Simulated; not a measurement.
# BN: a line through an energy map

How does the energy of BN (R3m, No. 160; 2 atoms in the cell) vary with equal normal strain along x and y, at amplitude of mode 4 (748 cm⁻¹) = 0.123 Å?

Method: DFT PBE+D3(BJ), scalar-relativistic, plane waves, PAW.

38 further runs of the same task are left out: 38 set aside as unsound or not needed.

### 1 The starting structure

Symmetry: R3m, No. 160, trigonal system. The conventional cell has a = 2.506 Å, b = 2.506 Å, c = 9.887 Å, α = 90.00°, β = 90.00°, γ = 120.00°. Around B (site symmetry 3m) lie 3 N at 1.45 Å. N (site symmetry 3m) is surrounded by 3 B at 1.45 Å.

Coordinates:

```cif
data_structure
_symmetry_space_group_name_H-M 'P 1'
_symmetry_Int_Tables_number 1
_cell_length_a 3.5991
_cell_length_b 3.5991
_cell_length_c 3.5991
_cell_angle_alpha 40.741
_cell_angle_beta 40.741
_cell_angle_gamma 40.741
_cell_volume 17.92
loop_
_atom_site_label
_atom_site_type_symbol
_atom_site_fract_x
_atom_site_fract_y
_atom_site_fract_z
_atom_site_occupancy
B1 B 0.99969 0.99969 0.99969 1
N1 N 0.33274 0.33274 0.33274 1
```

It goes back to an entry of the Materials Project, which need not be the stable form.

It is the result of an earlier relaxation at this level (volume 8.96 Å³/atom; gap on the mesh: 4.24 eV).

### 2 The scan

The energy is mapped over a normal mode and a strain (zone-centre modes of the cell shown).

The axes are (1) amplitude of mode 4 (748 cm⁻¹), largest displacement in the unstrained cell: 11 values from −0.123 Å; (2) equal normal strain along x and y: 7 values from −4.00 %.

Nothing else is relaxed (the pattern is fixed in fractional coordinates). Energies count from the relaxed high-symmetry cell. Points are written as (first, second).

The modes come from a phonon run on the reference cell, made beforehand.

The patterns, per unit of each coordinate (Å):

```
atom     x1     y1      z1
  B1  0.000  0.000   1.000
  N2  0.000  0.000  -0.772
```

### 3 Grid point (0.123 Å, −4.00 %)

Input file input.yaml:

```yaml
crystal:
  lattice:
    - [1.2027024292, 0.6943805712, 3.2955578494]
    - [-1.2027024292, 0.6943805712, 3.2955578494]
    - [0.0, -1.3887611425, 3.2955578494]
  atoms:
    - { symbol: B, position: [1.0121358851, 1.0121358851, 1.0121358851] }
    - { symbol: "N", position: [0.3231366839, 0.3231366839, 0.3231366839] }
basis:
  ecutwfc: 520.0
kpoints:
  mp_grid: { grid: [12, 12, 12] }
hamiltonian:
  xc: pbe
  pseudopotentials: { kind: paw, paw: { folder: soft_1 } }
  dispersion: d3bj
scf:
  occupations: { method: gaussian, width: 0.05 }
output:
  forces: true
  stress: true
  eigenvalues: true
```

The run is started by

```sh
> dft run input.yaml --threads 1 --pin off --max-ram 2048MiB --backend cpu --events-out ev --progress --plain --runs-dir out
```

The log of the run, shortened:

```text
Warning: RAYON_NUM_THREADS=1 ignored (pool sized by the plan → 1); use --threads N
[...]
Pseudopotentials: kind: paw
Pseudopotential: B, paw, valence charge 3, recommended cutoff 420 eV (normal), <dir>
Pseudopotential: N, paw, valence charge 5, recommended cutoff 420 eV (normal), <dir>
Functional definition: PBE
[...]
Crystal: 2 atoms, lattice volume = 16.513 Å³
Basis set: ecut = 520 eV, 439 PW (Γ), FFT grids on a1−a3, a2−a3, a3, exchange–correlation on 36×36×54 points (8 copies of the dense FFT grid, shifted against one another)
Bands: 8, of which v1, the nominal top of the filled ones, is band 4 counted from 1 (3 counted from 0)
Symmetry: 6 space group operations
Space group: R3m (ITA 160), of the structure as read, at distance tolerance 2.5e-5 Å
k-points: 189 of 1728 (time reversal used)
[...]
SCF iter   1: F=—  HF=-543.892042 eV  |F-HF|=—  |Δ(HF+E_count)|=         —  Δρ=1.67e-1  dr2=4.56e0  ethr=3.10e-3  ⟨swp⟩=4.3  Hψ=10275  notcnv=0
[...]
SCF iter   8: F=-542.205215 eV  HF=-542.205215 eV  |F-HF|=5.39e-11  |Δ(HF+E_count)|=   2.10e-8  Δρ=7.63e-7  dr2=6.33e-11  ethr=2.32e-10  ⟨swp⟩=2.3  Hψ=5068  notcnv=0
[...]
SCF converged after 8 iterations
Free energy (F): -542.205215 eV
[...]
E sigma→0 (E₀):  -542.205215 eV
Fermi energy:    7.716283 eV
[...]
--- Forces (eV/Å), atoms counted from 1 ---
  atom   1  B      0.00000000     0.00000000    -2.55454298
  atom   2  N     -0.00000000    -0.00000000     2.55453410
[...]
--- Stress (GPa, compression-positive) ---
       49.165461       0.000000       0.000000
        0.000000      49.165461       0.000000
        0.000000       0.000000      -8.140457
  P = ⅓ Tr σ = 30.0635 GPa (300.635 kbar)
--- Band table (eV; the first three rows and the last of 189) ---
  k-point 0: bands = ["-12.8552", "1.0210", "4.8420", "4.8420", "9.9289", "18.2364", "18.2364", "20.4798"]
[...]
```

Run time: 3 s. Hardware: 1 thread of Intel Xeon Platinum 8488C (Sapphire Rapids), shared host; peak memory 0.38 GiB.

That is 492 meV from the zero.

### 4 Point (0.123 Å, −2.67 %)

input.yaml: that of step 3 with these lines changed.

```diff
@@ -2,5 +2,5 @@
   lattice:
-    - [1.2027024292, 0.6943805712, 3.2955578494]
-    - [-1.2027024292, 0.6943805712, 3.2955578494]
-    - [0.0, -1.3887611425, 3.2955578494]
+    - [1.2193648691, 0.7040006354, 3.2955578494]
+    - [-1.2193648691, 0.7040006354, 3.2955578494]
+    - [0.0, -1.4080012708, 3.2955578494]
   atoms:
```

The run is started by

```sh
> dft run input.yaml --threads 1 --pin off --max-ram 2048MiB --backend cpu --events-out ev --progress --plain --runs-dir out
```

The log of the run, shortened:

```text
[...]
SCF converged after 8 iterations
Free energy (F): -542.318230 eV
[...]
E sigma→0 (E₀):  -542.318230 eV
Fermi energy:    7.475910 eV
[...]
--- Forces (eV/Å), atoms counted from 1 ---
  atom   1  B     -0.00000000    -0.00000000    -2.64302391
  atom   2  N      0.00000000     0.00000000     2.64301946
[...]
--- Stress (GPa, compression-positive) ---
       29.977390       0.000000       0.000000
        0.000000      29.977390       0.000000
        0.000000       0.000000      -8.088849
  P = ⅓ Tr σ = 17.2886 GPa (172.886 kbar)
--- Band table (eV; the first three rows and the last of 189) ---
  k-point 0: bands = ["-12.8649", "0.9974", "4.5010", "4.5010", "9.7122", "17.6041", "17.6041", "19.6350"]
[...]
```

Run time: 3.1 s. Hardware: 1 thread of Intel Xeon Platinum 8488C (Sapphire Rapids), shared host; peak memory 0.38 GiB.

That is 379 meV from the zero.

### 5 The run at (0.123 Å, 0.00 %)

input.yaml: that of step 4 with these lines changed.

```diff
@@ -2,5 +2,5 @@
   lattice:
-    - [1.2193648691, 0.7040006354, 3.2955578494]
-    - [-1.2193648691, 0.7040006354, 3.2955578494]
-    - [0.0, -1.4080012708, 3.2955578494]
+    - [1.2528150304, 0.723313095, 3.2955578494]
+    - [-1.2528150304, 0.723313095, 3.2955578494]
+    - [0.0, -1.4466261901, 3.2955578494]
   atoms:
```

The run is started by

```sh
> dft run input.yaml --threads 1 --pin off --max-ram 2048MiB --backend cpu --events-out ev --progress --plain --runs-dir out
```

The log of the run, shortened:

```text
[...]
SCF converged after 8 iterations
Free energy (F): -542.398258 eV
[...]
E sigma→0 (E₀):  -542.398258 eV
Fermi energy:    6.915233 eV
[...]
--- Forces (eV/Å), atoms counted from 1 ---
  atom   1  B      0.00000000     0.00000000    -2.74536728
  atom   2  N      0.00000000    -0.00000000     2.74536528
[...]
--- Stress (GPa, compression-positive) ---
       -1.287659       0.000000       0.000000
        0.000000      -1.287659       0.000000
        0.000000       0.000000      -7.838860
  P = ⅓ Tr σ = -3.4714 GPa (-34.714 kbar)
--- Band table (eV; the first three rows and the last of 189) ---
  k-point 0: bands = ["-12.8783", "0.9467", "3.8666", "3.8666", "9.2668", "16.4030", "16.4030", "17.9554"]
[...]
```

It took 3.1 s on 1 thread of Intel Xeon Platinum 8488C (Sapphire Rapids), shared host; peak memory 0.39 GiB.

On the map this point reads 299 meV.

### 6 Grid point (0.123 Å, 1.33 %)

input.yaml: that of step 5 with these lines changed.

```diff
@@ -2,5 +2,5 @@
   lattice:
-    - [1.2528150304, 0.723313095, 3.2955578494]
-    - [-1.2528150304, 0.723313095, 3.2955578494]
-    - [0.0, -1.4466261901, 3.2955578494]
+    - [1.2694774703, 0.7329331592, 3.2955578494]
+    - [-1.2694774703, 0.7329331592, 3.2955578494]
+    - [0.0, -1.4658663184, 3.2955578494]
   atoms:
```

The run is started by

```sh
> dft run input.yaml --threads 1 --pin off --max-ram 2048MiB --backend cpu --events-out ev --progress --plain --runs-dir out
```

The log of the run, shortened:

```text
Warning: RAYON_NUM_THREADS=1 ignored (pool sized by the plan → 1); use --threads N
[...]
[... 4 set-up lines as earlier in the session ...]
[...]
Crystal: 2 atoms, lattice volume = 18.398 Å³
Basis set: ecut = 520 eV, 517 PW (Γ), FFT grids on a1−a3, a2−a3, a3, exchange–correlation on 40×40×54 points (8 copies of the dense FFT grid, shifted against one another)
Bands: 8, of which v1, the nominal top of the filled ones, is band 4 counted from 1 (3 counted from 0)
[... 1 set-up line as earlier in the session ...]
Space group: R3m (ITA 160), of the structure as read, at distance tolerance 2.6e-5 Å
k-points: 189 of 1728 (time reversal used)
[...]
SCF iter   1: F=—  HF=-543.518119 eV  |F-HF|=—  |Δ(HF+E_count)|=         —  Δρ=1.36e-1  dr2=3.44e0  ethr=3.10e-3  ⟨swp⟩=4.2  Hψ=10214  notcnv=0
[...]
SCF iter   7: F=-542.374851 eV  HF=-542.374851 eV  |F-HF|=6.97e-9  |Δ(HF+E_count)|=   1.22e-6  Δρ=1.50e-5  dr2=1.45e-8  ethr=1.25e-9  ⟨swp⟩=6.0  Hψ=8078  notcnv=0
[...]
SCF converged after 7 iterations
Free energy (F): -542.374851 eV
[...]
E sigma→0 (E₀):  -542.374851 eV
Fermi energy:    6.649276 eV
[...]
--- Forces (eV/Å), atoms counted from 1 ---
  atom   1  B      0.00000000    -0.00000000    -2.76435627
  atom   2  N     -0.00000000     0.00000000     2.76431730
[...]
--- Stress (GPa, compression-positive) ---
      -14.036520      -0.000000      -0.000000
       -0.000000     -14.036520       0.000000
       -0.000000       0.000000      -7.677917
  P = ⅓ Tr σ = -11.9170 GPa (-119.170 kbar)
--- Band table (eV; the first three rows and the last of 189) ---
  k-point 0: bands = ["-12.8826", "0.9198", "3.5735", "3.5735", "9.0372", "15.8366", "15.8366", "17.1354"]
[...]
```

It took 2.8 s on 1 thread of Intel Xeon Platinum 8488C (Sapphire Rapids), shared host; peak memory 0.39 GiB.

Energy on the map's scale: 322 meV.

### 7 The run at (0.123 Å, 2.67 %)

input.yaml: that of step 6 with these lines changed.

```diff
@@ -2,5 +2,5 @@
   lattice:
-    - [1.2694774703, 0.7329331592, 3.2955578494]
-    - [-1.2694774703, 0.7329331592, 3.2955578494]
-    - [0.0, -1.4658663184, 3.2955578494]
+    - [1.2862651917, 0.7426255547, 3.2955578494]
+    - [-1.2862651917, 0.7426255547, 3.2955578494]
+    - [0.0, -1.4852511094, 3.2955578494]
   atoms:
```

The run is started by

```sh
> dft run input.yaml --threads 1 --pin off --max-ram 2048MiB --backend cpu --events-out ev --progress --plain --runs-dir out
```

The log of the run, shortened:

```text
Warning: RAYON_NUM_THREADS=1 ignored (pool sized by the plan → 1); use --threads N
[...]
[... 4 set-up lines as earlier in the session ...]
[...]
Crystal: 2 atoms, lattice volume = 18.888 Å³
Basis set: ecut = 520 eV, 523 PW (Γ), exchange–correlation on 54×54×54 points (8 copies of the dense FFT grid, shifted against one another)
Bands: 8, of which v1, the nominal top of the filled ones, is band 4 counted from 1 (3 counted from 0)
[... 1 set-up line as earlier in the session ...]
Space group: R3m (ITA 160), of the structure as read, at distance tolerance 2.7e-5 Å
k-points: 189 of 1728 (time reversal used)
[...]
SCF iter   1: F=—  HF=-543.352158 eV  |F-HF|=—  |Δ(HF+E_count)|=         —  Δρ=1.29e-1  dr2=3.22e0  ethr=3.10e-3  ⟨swp⟩=4.1  Hψ=10133  notcnv=0
[...]
SCF iter   7: F=-542.314334 eV  HF=-542.314334 eV  |F-HF|=7.15e-9  |Δ(HF+E_count)|=   1.10e-6  Δρ=1.42e-5  dr2=1.31e-8  ethr=1.25e-9  ⟨swp⟩=6.2  Hψ=8117  notcnv=0
[...]
SCF converged after 7 iterations
Free energy (F): -542.314334 eV
[...]
E sigma→0 (E₀):  -542.314334 eV
Fermi energy:    6.389748 eV
[...]
--- Forces (eV/Å), atoms counted from 1 ---
  atom   1  B     -0.00000000     0.00000000    -2.76519236
  atom   2  N      0.00000000    -0.00000000     2.76515396
[...]
--- Stress (GPa, compression-positive) ---
      -25.274419      -0.000000       0.000000
       -0.000000     -25.274419      -0.000000
        0.000000      -0.000000      -7.504513
  P = ⅓ Tr σ = -19.3511 GPa (-193.511 kbar)
--- Band table (eV; the first three rows and the last of 189) ---
  k-point 0: bands = ["-12.8857", "0.8917", "3.2923", "3.2923", "8.7991", "15.2858", "15.2858", "16.3279"]
[...]
```

Run time: 3.2 s. Hardware: 1 thread of Intel Xeon Platinum 8488C (Sapphire Rapids), shared host; peak memory 0.4 GiB.

Energy on the map's scale: 382 meV.

### 8 Grid point (0.123 Å, 4.00 %)

input.yaml: that of step 7 with these lines changed.

```diff
@@ -2,5 +2,5 @@
   lattice:
-    - [1.2862651917, 0.7426255547, 3.2955578494]
-    - [-1.2862651917, 0.7426255547, 3.2955578494]
-    - [0.0, -1.4852511094, 3.2955578494]
+    - [1.3029276316, 0.7522456188, 3.2955578494]
+    - [-1.3029276316, 0.7522456188, 3.2955578494]
+    - [0.0, -1.5044912377, 3.2955578494]
   atoms:
```

The run is started by

```sh
> dft run input.yaml --threads 1 --pin off --max-ram 2048MiB --backend cpu --events-out ev --progress --plain --runs-dir out
```

The log of the run, shortened:

```text
Warning: RAYON_NUM_THREADS=1 ignored (pool sized by the plan → 1); use --threads N
[...]
[... 4 set-up lines as earlier in the session ...]
[...]
Crystal: 2 atoms, lattice volume = 19.380 Å³
Basis set: ecut = 520 eV, 529 PW (Γ), exchange–correlation on 54×54×54 points (8 copies of the dense FFT grid, shifted against one another)
Bands: 8, of which v1, the nominal top of the filled ones, is band 4 counted from 1 (3 counted from 0)
[... 2 set-up lines as earlier in the session ...]
k-points: 189 of 1728 (time reversal used)
[...]
SCF iter   1: F=—  HF=-543.164938 eV  |F-HF|=—  |Δ(HF+E_count)|=         —  Δρ=1.23e-1  dr2=3.03e0  ethr=3.10e-3  ⟨swp⟩=4.1  Hψ=10104  notcnv=0
[...]
SCF iter   7: F=-542.221316 eV  HF=-542.221316 eV  |F-HF|=1.67e-8  |Δ(HF+E_count)|=   6.89e-7  Δρ=9.39e-6  dr2=9.20e-9  ethr=1.25e-9  ⟨swp⟩=5.4  Hψ=7834  notcnv=0
[...]
SCF converged after 7 iterations
Free energy (F): -542.221316 eV
[...]
E sigma→0 (E₀):  -542.221316 eV
Fermi energy:    6.140064 eV
[...]
--- Forces (eV/Å), atoms counted from 1 ---
  atom   1  B      0.00000000     0.00000000    -2.74995632
  atom   2  N     -0.00000000    -0.00000000     2.74990527
[...]
--- Stress (GPa, compression-positive) ---
      -34.998144       0.000000       0.000000
        0.000000     -34.998144      -0.000000
        0.000000      -0.000000      -7.325768
  P = ⅓ Tr σ = -25.7740 GPa (-257.740 kbar)
--- Band table (eV; the first three rows and the last of 189) ---
  k-point 0: bands = ["-12.8879", "0.8627", "3.0263", "3.0263", "8.5543", "14.7580", "14.7580", "15.5502"]
[...]
```

Wall time 3.2 s (1 thread of Intel Xeon Platinum 8488C (Sapphire Rapids), shared host); peak memory 0.4 GiB.

On the map this point reads 475 meV.

### 9 What came out

```
equal normal strain along x and y (%)  step  energy (meV)  slope (meV per %)  pressure (GPa)  band gap on the k-mesh (eV)  largest force on an atom (eV/Å)
                                −4.00     3           492               −106            30.1                         4.43                             2.56
                                −2.67     4           379                −65            17.3                         4.46                             2.64
                                −1.33     –           316                −29             6.2                         4.38                             2.71
                                 0.00     5           299                  3            −3.5                         4.31                             2.75
                                 1.33     6           322                 32           −11.9                         4.23                             2.76
                                 2.67     7           382                 58           −19.4                         4.16                             2.77
                                 4.00     8           475                 81           −25.8                         4.08                             2.75
```

Energies count from the relaxed high-symmetry cell. Rows without a step come from runs not printed here or follow by symmetry. Slopes come from the forces (and the stress, where the cell changes), not from differences of energies.

**Reading.** The lowest point of the line is at 0.00 %, 299 meV from the zero. Energies and slopes round the minimum, fitted together, put the minimum at −0.126 %, with a curvature of about 23 meV per %². The highest point computed, at −4.00 %, lies 193 meV above the lowest. This is one cut through a surface in two coordinates; the map's lowest point lies off it. A rigid map gives upper bounds: relaxing the other coordinates can only lower a point.

These are semilocal Kohn-Sham gaps, which aren't the measured quantity. Such gaps usually fall short of the measured ones.
